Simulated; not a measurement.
# Sb: stress in a strained cell

Aim: deform Sb (equal xx and yy strain of +1 %) and compute stress, forces and field gradients with LAPW, PAW and all-electron datasets made for the crystal.

Method: DFT PBEsol, scalar-relativistic.

**1. The system as given**

The structure is cubic, space group Pm-3m (No. 221). The conventional cell has a = 3.160 Å, b = 3.160 Å, c = 3.160 Å, α = 90.00°, β = 90.00°, γ = 90.00°. Sb (site symmetry m-3m) has 6 Sb at 3.16 Å as nearest neighbours.

Coordinates:

```
CELL_PARAMETERS angstrom
3.16000 0.00000 0.00000
0.00000 3.16000 0.00000
0.00000 0.00000 3.16000
ATOMIC_POSITIONS crystal
Sb 0.00000 0.00000 0.00000
```

**2. After the deformation**

Space group Pm-3m before, P4/mmm after.

**3. Full-potential LAPW**

File input.yaml:

```yaml
crystal:
  lattice:
    - [3.1916, 0.0, 0.0]
    - [0.0, 3.1916, 0.0]
    - [0.0, 0.0, 3.16]
  atoms:
    - { symbol: Sb, position: [0.0, 0.0, 0.0] }
kpoints:
  mp_grid: { grid: [13, 13, 13] }
  band_path:
    path:
      - [0.0, 0.0, 0.0]
      - [0.0, 0.5, 0.0]
      - [0.5, 0.5, 0.0]
      - [0.0, 0.0, 0.0]
      - [0.0, 0.0, 0.5]
      - [0.0, 0.5, 0.5]
      - [0.5, 0.5, 0.5]
      - [0.0, 0.0, 0.5]
      - [0.0, 0.5, 0.0]
    npoints: 5
scf:
  occupations: { method: fermi_dirac, width: 0.05 }
hamiltonian:
  xc: pbesol
  pseudopotentials: { kind: all_electron, lapw: { basis_error: 0.001 } }
output:
  forces: true
  stress: true
  eigenvalues: true
```

The run is started by

```
dft run input.yaml --threads 1 --pin off --max-ram 3072MiB --backend cpu --events-out ev --progress --plain --runs-dir out
```

The program printed (excerpt; [...] marks lines left out):

```text
LAPW: plane waves up to 6.955 Å⁻¹, error target 1.0e-3 eV per atom; small_component_spin mean_spin; Sb in spheres of 1.580 Å, 23 of its electrons in bands, Dirac shells []
[...]
Pseudopotentials: kind: all_electron
Pseudopotential: Sb, LAPW, valence charge 23, Koelling and Harmon's equation, gaussian nucleus
Functional definition: PBEsol
[...]
Crystal: 1 atoms, lattice volume = 32.189 Å³
Basis set: ecut = 184.2907372124886 eV, 179 PW (Γ), exchange–correlation at level 2
Bands: 16, of which v1, the nominal top of the filled ones, is band 12 counted from 1 (11 counted from 0)
Symmetry: 16 space group operations
Space group: P4/mmm (ITA 123), of the structure as read, at distance tolerance 3.2e-5 Å
k-points: 196 of 2197
[...]
SCF iter   1: F=—  HF=-176291.734159 eV  |F-HF|=—  |Δ(HF+E_count)|=         —  Δρ=7.98e-3  dr2=1.31e-2  ethr=5.69e-5  ⟨swp⟩=3.3  Hψ=21953  notcnv=0
[...]
SCF iter   6: F=-176291.730123 eV  HF=-176291.730123 eV  |F-HF|=7.28e-10  |Δ(HF+E_count)|=   3.75e-7  Δρ=9.83e-7  dr2=2.62e-10  ethr=7.67e-10  ⟨swp⟩=3.0  Hψ=9220  notcnv=0
[...]
NSCF: frozen V_eff on 41 k-points
SCF converged after 6 iterations
Free energy (F): -176291.730123 eV
[...]
E sigma→0 (E₀):  -176291.728616 eV
Entropy (-TS):   -0.003013 eV (-3.013 meV/atom)
Fermi energy:    11.209819 eV
[...]
--- Forces (eV/Å), atoms counted from 1 ---
  atom   1  Sb    -0.00000000     0.00000000     0.00000000
[...]
--- Stress (GPa, compression-positive) ---
       -6.044181       0.000000       0.000000
        0.000000      -6.044181       0.000000
        0.000000       0.000000      -4.802153
  P = ⅓ Tr σ = -5.6302 GPa (-56.302 kbar)
--- Band table (eV; the first three rows and the last of 196) ---
  k-point 0: bands = ["-132.8345", "-85.8565", "-85.8565", "-85.8563", "-17.8520", "-17.8440", "-17.7132", "-17.7119", "-17.7119", "-0.6744", "14.1470", "14.1470", "14.4069", "18.1454", "18.2465", "18.8814"]
[...]
```

Wall time 7.5 s (1 thread of Intel Xeon 6975P-C (Granite Rapids), shared host); peak memory 0.37 GiB.

This run gives: pressure -5.63 GPa; no gap.

**4. PAW on the default files**

File input.yaml:

```yaml
crystal:
  lattice:
    - [3.1916, 0.0, 0.0]
    - [0.0, 3.1916, 0.0]
    - [0.0, 0.0, 3.16]
  atoms:
    - { symbol: Sb, position: [0.0, 0.0, 0.0] }
kpoints:
  mp_grid: { grid: [13, 13, 13] }
scf:
  occupations: { method: fermi_dirac, width: 0.05 }
hamiltonian:
  xc: pbesol
  pseudopotentials: { kind: paw }
output:
  forces: true
  stress: true
  eigenvalues: true
  efg: { contact_densities: true }
```

The run is started by

```
dft run input.yaml --threads 1 --pin off --max-ram 3072MiB --backend cpu --events-out ev --progress --plain --runs-dir out
```

The program printed (excerpt; [...] marks lines left out):

```text
Sb: output.efg is read without spin–orbit coupling, which moves field gradients at and beside such atoms by some per cent and up to a factor of two; PAW files take it under magnetization.noncollinear and magnetization.spin_orbit
[...]
Pseudopotentials: kind: paw
Pseudopotential: Sb, paw, valence charge 15, recommended cutoff 420 eV (normal)
[... 1 set-up line as earlier in the session ...]
[...]
Crystal: 1 atoms, lattice volume = 32.189 Å³
Basis set: ecut = 420 eV, 619 PW (Γ), exchange–correlation on 48×48×48 points (8 copies of the dense FFT grid, shifted against one another)
Bands: 12, of which v1, the nominal top of the filled ones, is band 8 counted from 1 (7 counted from 0)
[... 2 set-up lines as earlier in the session ...]
k-points: 196 of 2197
[...]
SCF converged after 6 iterations
Free energy (F): -6408.002430 eV
[...]
E sigma→0 (E₀):  -6408.000925 eV
Entropy (-TS):   -0.003012 eV (-3.012 meV/atom)
Fermi energy:    8.734307 eV
[...]
--- Forces (eV/Å), atoms counted from 1 ---
  atom   1  Sb     0.00000000     0.00000000     0.00000000
[...]
--- Stress (GPa, compression-positive) ---
       -6.055499       0.000000       0.000000
        0.000000      -6.055499       0.000000
        0.000000       0.000000      -4.814748
  P = ⅓ Tr σ = -5.6419 GPa (-56.419 kbar)
--- PAW observables at the nuclei: V_zz in 10²¹ V/m², potentials from the cell's mean, atoms counted from 1 ---
  atom   1  Sb V_zz =    -0.351883   η = 0.0000   by run symmetry: allowed
            electrostatic potential = -8408.375189 V   contact ρ = 1348199.574650 e/Å³
--- Band table (eV; the first three rows and the last of 196) ---
  k-point 0: bands = ["-20.3290", "-20.3209", "-20.1904", "-20.1891", "-20.1891", "-3.1500", "11.6734", "11.6734", "11.9333", "15.6652", "15.7659", "16.3962"]
[...]
```

Wall time 2.5 s (1 thread of Intel Xeon 6975P-C (Granite Rapids), shared host); peak memory 0.43 GiB.

In short: pressure -5.64 GPa; no gap; Vzz Sb -0.35 (η = 0.00) (10²¹ V/m²).

**5. Datasets made for this crystal**

Changes to input.yaml since step 4:

```diff
@@ -13,3 +13,3 @@
   xc: pbesol
-  pseudopotentials: { kind: paw }
+  pseudopotentials: { kind: all_electron, datasets: crystal }
 output:
```

The run is started by

```
dft run input.yaml --threads 1 --pin off --max-ram 3072MiB --backend cpu --events-out ev --progress --plain --runs-dir out
```

The program printed (excerpt; [...] marks lines left out):

```text
[...]
Sb: output.efg is read without spin–orbit coupling, which moves field gradients at and beside such atoms by some per cent and up to a factor of two; PAW files take it under magnetization.noncollinear and magnetization.spin_orbit
[...]
[... 1 set-up line as earlier in the session ...]
Pseudopotential: Sb, paw, valence charge 15, recommended cutoff 140 eV (normal), Koelling and Harmon's equation, gaussian nucleus
[... 1 set-up line as earlier in the session ...]
[...]
Crystal: 1 atoms, lattice volume = 32.189 Å³
Basis set: ecut = 140 eV, 123 PW (Γ), exchange–correlation on 30×30×30 points (8 copies of the dense FFT grid, shifted against one another)
Bands: 7, of which v1, the nominal top of the filled ones, is band 3 counted from 1 (2 counted from 0)
[... 2 set-up lines as earlier in the session ...]
k-points: 196 of 2197
[...]
Fermi energy:    11.209875 eV
[...]
  The terms above E_closure are by the made datasets' own strengths, without shells solved beside the bands.
--- Forces (eV/Å), atoms counted from 1 ---
  atom   1  Sb    -0.00000000     0.00000000     0.00000000
[...]
--- Stress (GPa, compression-positive) ---
       -6.046137       0.000000       0.000000
        0.000000      -6.046137       0.000000
        0.000000       0.000000      -4.804031
  P = ⅓ Tr σ = -5.6321 GPa (-56.321 kbar)
  It holds what live shells' own plane waves past their cutoff add
--- PAW observables at the nuclei: V_zz in 10²¹ V/m², potentials from the cell's mean, atoms counted from 1 ---
  atom   1  Sb V_zz =    -0.368795   η = 0.0000   by run symmetry: allowed
            electrostatic potential = -8406.436974 V   contact ρ = 1348071.624519 e/Å³
--- Band table (eV; the first three rows and the last of 196) ---
  k-point 0: bands = ["-0.6743", "14.1471", "14.1471", "14.4070", "18.1453"]
[...]
```

It took 3.2 s on 1 thread of Intel Xeon 6975P-C (Granite Rapids), shared host; peak memory 0.4 GiB.

Result: pressure -5.63 GPa; no gap; Vzz Sb -0.37 (η = 0.00) (10²¹ V/m²).

**6. Side by side**

Stress (GPa, compression positive):

```csv
method,xx,yy,zz,yz,xz,xy
LAPW,-6.04,-6.04,-4.80,0.00,0.00,0.00
PAW,-6.06,-6.06,-4.81,0.00,0.00,0.00
crystal datasets,-6.05,-6.05,-4.80,0.00,0.00,0.00
```

```
          method  pressure (GPa)  Vzz Sb (10²¹ V/m²)  SCF cycles, all passes
            LAPW           -5.63                   –                       6
             PAW           -5.64               -0.35                       6
crystal datasets           -5.63               -0.37                       6
```

**7. Summary of results**

| quantity | value |
| --- | --- |
| pressure | LAPW -5.63, PAW -5.64, crystal datasets -5.63 GPa |
| largest shear or deviatoric stress (LAPW) | 0.83 GPa |

What this shows: The largest part of the stress beyond the pressure is 0.83 GPa in size, in the zz component. No run of the undeformed cell stands beside it, so the pressure holds what the given cell had before the change. PAW: stress within 0.01 GPa of LAPW. Crystal datasets: stress within 0.01 GPa of LAPW. Spin-orbit coupling is left out, though the cell holds Sb; in elements this heavy it can shift bands and gaps by tenths of an eV.
